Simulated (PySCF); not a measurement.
# Fr⁶⁷⁺, Fr⁶⁸⁺: ionisation energy in even-tempered 17s13p7d4f3g

Aim: the ionisation energy of francium from differences of total energies, at each level of theory, and how far each lands from the tabulated value where there is one.

Program: PySCF 2.14.0. Level of theory: unrestricted determinants in a Gaussian basis, no spin-orbit coupling in the energies. These are calculated values, not measurements, unless marked.

**1. Starting point**

- Element: francium (Z = 87)
- Basis: an even-tempered Gaussian basis (17 s from 21 bohr⁻², ratio 2.5; 13 p from 27 bohr⁻², ratio 2.5; 7 d from 27 bohr⁻², ratio 2.5; 4 f from 94 bohr⁻², ratio 2.7; 3 g from 140 bohr⁻², ratio 2.7)
- Hamiltonian: the spin-free X2C one-electron Hamiltonian (Gaussian nucleus)
- State 1: Fr⁶⁷⁺: [Ar] 3d2, high-spin 3F determinant
- State 2: Fr⁶⁸⁺: [Ar] 3d1, 2D determinant
- Methods: UHF, LDA, PBE, PBE0, r2SCAN, TPSS, TPSSh, MP2
- Core shells frozen in the correlated runs: outer shells: [Ne] (for Fr⁶⁷⁺)

The outer shells:

Fr67+ [Ar] 3d2
```
[Ar] core
3d [↑ ][↑ ][  ][  ][  ]
```

Fr68+ [Ar] 3d1
```
[Ar] core
3d [↑ ][  ][  ][  ][  ]
```

One driver process ran all states and methods and kept the integrals in memory. Each run is shown as a PySCF script that sums up its settings (the driver passes frozen orbitals as a list and adds second-order terms of double hybrids); the logs are those of the runs themselves. The driver starts from symmetry-adapted Hartree-Fock orbitals, holds the occupation by maximum overlap and uses a logarithmic radial grid for functionals, so a plain start would take other cycles.

The integrals over 146 functions and the set-up took 0.85 s of CPU time.

**2. Fr⁶⁷⁺, method by method**

#### UHF

File input.py:

```python
from pyscf import gto, scf, dft, mp, cc
mol = gto.M(atom="Fr 0 0 0", charge=67, spin=2, symmetry="D2h",
            basis=gto.etbs([(0, 17, 21, 2.5), (1, 13, 27, 2.5), (2, 7, 27, 2.5), (3, 4, 94, 2.7), (4, 3, 140, 2.7)]),
            nucmod="G")
mf = scf.UHF(mol).sfx2c1e()
mf.irrep_nelec = {'Ag': (4, 3), 'B1g': (1, 0), 'B1u': (2, 2), 'B2u': (2, 2), 'B3u': (2, 2)}
mf.kernel()
```

Standard output:

```text
damping factor = 0
level_shift factor = 0
DIIS = <class 'pyscf.scf.diis.CDIIS'>
diis_start_cycle = 1
diis_space = 10
diis_damp = 0
SCF conv_tol = 1e-09
SCF conv_tol_grad = None
number electrons alpha = 11  beta = 9
cycle= 1 E= -19278.6609929313  delta_E= -0.0109  |g|= 0.0498  |ddm|= 0.00706
cycle= 2 E= -19278.6610012927  delta_E= -8.36e-06  |g|= 0.00145  |ddm|= 0.000225
cycle= 3 E= -19278.6610013004  delta_E= -7.71e-09  |g|= 6.46e-06  |ddm|= 7.35e-06
cycle= 4 E= -19278.6610013004  delta_E= 1.09e-11  |g|= 6.76e-08  |ddm|= 4.15e-08
converged SCF energy = -19278.6610013004  <S^2> = 2.0000712  2S+1 = 3.0000475
```

CPU time 11 s on a shared host, the integrals not counted.

The occupied shells:

```tsv
shell	electrons	mean orbital energy (eV)	spread (eV)	rms radius (bohr)
1s α	1	-107020.9	0	0.0166
1s β	1	-107020.4	0	0.0166
2s α	1	-23928.9	0	0.0666
2s β	1	-23906.5	0	0.0666
2p α	3	-21142.8	0	0.0619
2p β	3	-21118.9	0	0.0619
3s α	1	-9256.7	0	0.163
3s β	1	-9229.6	0	0.163
3p α	3	-8433.8	0	0.164
3p β	3	-8401.3	0	0.164
3d α	2	-7768.5	0	0.146
```

⟨S²⟩ = 2.000, ⟨L²⟩ = 12.00.

Spin-orbit constants on these orbitals (cm⁻¹; bare nucleus, screened nucleus, mean field): 3d 588900, 521200, 518200. To first order in LS coupling the lowest level has J = 2 and lies 128 eV below the centre of the term.

Spin-orbit coupling is strong in this species (close to jj coupling), so the high-spin LS determinant is a model state, not a physical level.

#### LDA

Changes to input.py:

```diff
@@ -4,3 +4,3 @@
             nucmod="G")
-mf = scf.UHF(mol).sfx2c1e()
+mf = dft.UKS(mol, xc="LDA,VWN").sfx2c1e()
 mf.irrep_nelec = {'Ag': (4, 3), 'B1g': (1, 0), 'B1u': (2, 2), 'B2u': (2, 2), 'B3u': (2, 2)}
```

Standard output:

```text
damping factor = 0
level_shift factor = 0
DIIS = <class 'pyscf.scf.diis.CDIIS'>
diis_start_cycle = 1
diis_space = 10
diis_damp = 0
SCF conv_tol = 1e-09
SCF conv_tol_grad = None
number electrons alpha = 11  beta = 9
XC functionals = LDA,VWN
    P. A. M. Dirac.,  Math. Proc. Cambridge Philos. Soc. 26, 376 (1930)
    F. Bloch.,  Z. Phys. 57, 545 (1929)
    S. H. Vosko, L. Wilk, and M. Nusair.,  Can. J. Phys. 58, 1200 (1980)
cycle= 1 E= -19267.0453410464  delta_E= -0.0276  |g|= 0.0915  |ddm|= 0.0274
cycle= 2 E= -19267.0453466314  delta_E= -5.59e-06  |g|= 0.00462  |ddm|= 0.000372
cycle= 3 E= -19267.0453466627  delta_E= -3.13e-08  |g|= 0.000132  |ddm|= 3.32e-05
cycle= 4 E= -19267.0453466628  delta_E= -8e-11  |g|= 1.29e-06  |ddm|= 1.48e-06
converged SCF energy = -19267.0453466628  <S^2> = 2.0000092  2S+1 = 3.0000061
```

It used 0.64 s of CPU time after the integrals (shared host).

#### PBE

Changes to input.py:

```diff
@@ -4,3 +4,3 @@
             nucmod="G")
-mf = dft.UKS(mol, xc="LDA,VWN").sfx2c1e()
+mf = dft.UKS(mol, xc="PBE").sfx2c1e()
 mf.irrep_nelec = {'Ag': (4, 3), 'B1g': (1, 0), 'B1u': (2, 2), 'B2u': (2, 2), 'B3u': (2, 2)}
```

Standard output:

```text
damping factor = 0
level_shift factor = 0
DIIS = <class 'pyscf.scf.diis.CDIIS'>
diis_start_cycle = 1
diis_space = 10
diis_damp = 0
SCF conv_tol = 1e-09
SCF conv_tol_grad = None
number electrons alpha = 11  beta = 9
XC functionals = PBE
    J. P. Perdew, K. Burke, and M. Ernzerhof.,  Phys. Rev. Lett. 77, 3865 (1996)
    J. P. Perdew, K. Burke, and M. Ernzerhof.,  Phys. Rev. Lett. 78, 1396 (1997)
    J. P. Perdew, K. Burke, and M. Ernzerhof.,  Phys. Rev. Lett. 77, 3865 (1996)
    J. P. Perdew, K. Burke, and M. Ernzerhof.,  Phys. Rev. Lett. 78, 1396 (1997)
cycle= 1 E= -19281.9150845061  delta_E= -0.0233  |g|= 0.028  |ddm|= 0.0177
cycle= 2 E= -19281.9150850218  delta_E= -5.16e-07  |g|= 0.00069  |ddm|= 0.000208
cycle= 3 E= -19281.9150850231  delta_E= -1.31e-09  |g|= 5.38e-05  |ddm|= 9.33e-06
cycle= 4 E= -19281.9150850231  delta_E= -2.18e-11  |g|= 2.77e-07  |ddm|= 5.63e-07
converged SCF energy = -19281.9150850231  <S^2> = 2.0000145  2S+1 = 3.0000097
```

It used 0.93 s of CPU time after the integrals (shared host).

#### PBE0

Changes to input.py:

```diff
@@ -4,3 +4,3 @@
             nucmod="G")
-mf = dft.UKS(mol, xc="PBE").sfx2c1e()
+mf = dft.UKS(mol, xc="PBE0").sfx2c1e()
 mf.irrep_nelec = {'Ag': (4, 3), 'B1g': (1, 0), 'B1u': (2, 2), 'B2u': (2, 2), 'B3u': (2, 2)}
```

Standard output:

```text
damping factor = 0
level_shift factor = 0
DIIS = <class 'pyscf.scf.diis.CDIIS'>
diis_start_cycle = 1
diis_space = 10
diis_damp = 0
SCF conv_tol = 1e-09
SCF conv_tol_grad = None
number electrons alpha = 11  beta = 9
XC functionals = PBE0
    C. Adamo and V. Barone.,  J. Chem. Phys. 110, 6158 (1999)
    M. Ernzerhof and G. E. Scuseria.,  J. Chem. Phys. 110, 5029 (1999)
cycle= 1 E= -19281.3466489675  delta_E= -0.0149  |g|= 0.0252  |ddm|= 0.0133
cycle= 2 E= -19281.3466497509  delta_E= -7.83e-07  |g|= 0.000485  |ddm|= 0.000218
cycle= 3 E= -19281.3466497515  delta_E= -5.75e-10  |g|= 3.38e-05  |ddm|= 4.8e-06
cycle= 4 E= -19281.3466497515  delta_E= -2.18e-11  |g|= 4.85e-07  |ddm|= 3.31e-07
converged SCF energy = -19281.3466497515  <S^2> = 2.0000241  2S+1 = 3.000016
```

CPU time 2.5 s on a shared host, the integrals not counted.

#### r2SCAN

Changes to input.py:

```diff
@@ -4,3 +4,3 @@
             nucmod="G")
-mf = dft.UKS(mol, xc="PBE0").sfx2c1e()
+mf = dft.UKS(mol, xc="R2SCAN").sfx2c1e()
 mf.irrep_nelec = {'Ag': (4, 3), 'B1g': (1, 0), 'B1u': (2, 2), 'B2u': (2, 2), 'B3u': (2, 2)}
```

Standard output:

```text
damping factor = 0
level_shift factor = 0
DIIS = <class 'pyscf.scf.diis.CDIIS'>
diis_start_cycle = 1
diis_space = 10
diis_damp = 0
SCF conv_tol = 1e-09
SCF conv_tol_grad = None
number electrons alpha = 11  beta = 9
XC functionals = R2SCAN
    J. W. Furness, A. D. Kaplan, J. Ning, J. P. Perdew, and J. Sun.,  J. Phys. Chem. Lett. 11, 8208-8215 (2020)
    J. W. Furness, A. D. Kaplan, J. Ning, J. P. Perdew, and J. Sun.,  J. Phys. Chem. Lett. 11, 9248-9248 (2020)
    J. W. Furness, A. D. Kaplan, J. Ning, J. P. Perdew, and J. Sun.,  J. Phys. Chem. Lett. 11, 8208-8215 (2020)
    J. W. Furness, A. D. Kaplan, J. Ning, J. P. Perdew, and J. Sun.,  J. Phys. Chem. Lett. 11, 9248-9248 (2020)
cycle= 1 E= -19281.6717306624  delta_E= -0.0153  |g|= 0.0337  |ddm|= 0.0143
cycle= 2 E= -19281.6717316822  delta_E= -1.02e-06  |g|= 0.000958  |ddm|= 0.000204
cycle= 3 E= -19281.6717316837  delta_E= -1.42e-09  |g|= 5.56e-05  |ddm|= 7.12e-06
cycle= 4 E= -19281.6717316837  delta_E= -7.28e-12  |g|= 7.46e-07  |ddm|= 4.95e-07
converged SCF energy = -19281.6717316837  <S^2> = 2.0000286  2S+1 = 3.0000191
```

CPU time 1.9 s on a shared host, the integrals not counted.

#### TPSS

Changes to input.py:

```diff
@@ -4,3 +4,3 @@
             nucmod="G")
-mf = dft.UKS(mol, xc="R2SCAN").sfx2c1e()
+mf = dft.UKS(mol, xc="TPSS").sfx2c1e()
 mf.irrep_nelec = {'Ag': (4, 3), 'B1g': (1, 0), 'B1u': (2, 2), 'B2u': (2, 2), 'B3u': (2, 2)}
```

Standard output:

```text
damping factor = 0
level_shift factor = 0
DIIS = <class 'pyscf.scf.diis.CDIIS'>
diis_start_cycle = 1
diis_space = 10
diis_damp = 0
SCF conv_tol = 1e-09
SCF conv_tol_grad = None
number electrons alpha = 11  beta = 9
XC functionals = TPSS
    J. Tao, J. P. Perdew, V. N. Staroverov, and G. E. Scuseria.,  Phys. Rev. Lett. 91, 146401 (2003)
    J. P. Perdew, J. Tao, V. N. Staroverov, and G. E. Scuseria.,  J. Chem. Phys. 120, 6898 (2004)
    J. Tao, J. P. Perdew, V. N. Staroverov, and G. E. Scuseria.,  Phys. Rev. Lett. 91, 146401 (2003)
    J. P. Perdew, J. Tao, V. N. Staroverov, and G. E. Scuseria.,  J. Chem. Phys. 120, 6898 (2004)
cycle= 1 E= -19282.1207202301  delta_E= -0.0154  |g|= 0.0309  |ddm|= 0.0157
cycle= 2 E= -19282.1207207798  delta_E= -5.5e-07  |g|= 0.000615  |ddm|= 0.000169
cycle= 3 E= -19282.1207207804  delta_E= -6.62e-10  |g|= 4.06e-05  |ddm|= 5.73e-06
cycle= 4 E= -19282.1207207805  delta_E= -3.27e-11  |g|= 6.59e-07  |ddm|= 3.9e-07
converged SCF energy = -19282.1207207805  <S^2> = 2.0000202  2S+1 = 3.0000135
```

CPU time 1.9 s on a shared host, the integrals not counted.

#### TPSSh

Changes to input.py:

```diff
@@ -4,3 +4,3 @@
             nucmod="G")
-mf = dft.UKS(mol, xc="TPSS").sfx2c1e()
+mf = dft.UKS(mol, xc="TPSSH").sfx2c1e()
 mf.irrep_nelec = {'Ag': (4, 3), 'B1g': (1, 0), 'B1u': (2, 2), 'B2u': (2, 2), 'B3u': (2, 2)}
```

Standard output:

```text
damping factor = 0
level_shift factor = 0
DIIS = <class 'pyscf.scf.diis.CDIIS'>
diis_start_cycle = 1
diis_space = 10
diis_damp = 0
SCF conv_tol = 1e-09
SCF conv_tol_grad = None
number electrons alpha = 11  beta = 9
XC functionals = TPSSH
    V. N. Staroverov, G. E. Scuseria, J. Tao, and J. P. Perdew.,  J. Chem. Phys. 119, 12129 (2003)
cycle= 1 E= -19281.8740998261  delta_E= -0.0133  |g|= 0.0288  |ddm|= 0.0143
cycle= 2 E= -19281.8741005103  delta_E= -6.84e-07  |g|= 0.000545  |ddm|= 0.000175
cycle= 3 E= -19281.8741005109  delta_E= -5.42e-10  |g|= 3.43e-05  |ddm|= 4.65e-06
cycle= 4 E= -19281.8741005108  delta_E= 1.46e-11  |g|= 6.76e-07  |ddm|= 3.19e-07
converged SCF energy = -19281.8741005108  <S^2> = 2.0000238  2S+1 = 3.0000158
```

CPU time 3.4 s on a shared host, the integrals not counted.

#### MP2 (outer shells)

Changes to input.py:

```diff
@@ -4,4 +4,5 @@
             nucmod="G")
-mf = dft.UKS(mol, xc="TPSSH").sfx2c1e()
+mf = scf.UHF(mol).sfx2c1e()
 mf.irrep_nelec = {'Ag': (4, 3), 'B1g': (1, 0), 'B1u': (2, 2), 'B2u': (2, 2), 'B3u': (2, 2)}
 mf.kernel()
+mp.UMP2(mf, frozen=5).kernel()
```

This step left no log, only its results.

CPU time 1.6 s on a shared host, the integrals not counted.

With 10 electrons correlated, the MP2 correlation energy is -0.49014 hartree (-0.13120 same spin, -0.35894 opposite spin); the SCS form gives -0.47447. Largest pairs of shells: 3p-3p -0.2838, 3p-3d -0.1104, 3s-3p -0.0578, 3s-3d -0.0206, 3s-3s -0.0124.

Radial density 4πr²ρ of Fr⁶⁷⁺ at UHF, without picture-change correction:

```tsv
r (bohr)	density	spin density
0.000308	6.63	0.000
0.000518	12.7	0.000
0.000872	23.6	0.000
0.00147	42.1	-0.001
0.00247	70.1	-0.001
0.00415	104	-0.002
0.00698	128	-0.001
0.0117	122	0.005
0.0197	107	0.088
0.0332	143	0.851
0.0559	136	5.120
0.0940	71.9	14.494
0.158	75.4	11.701
0.266	8.68	1.123
0.447	0.0375	0.006
```

(Continued in part 2 of 2.)
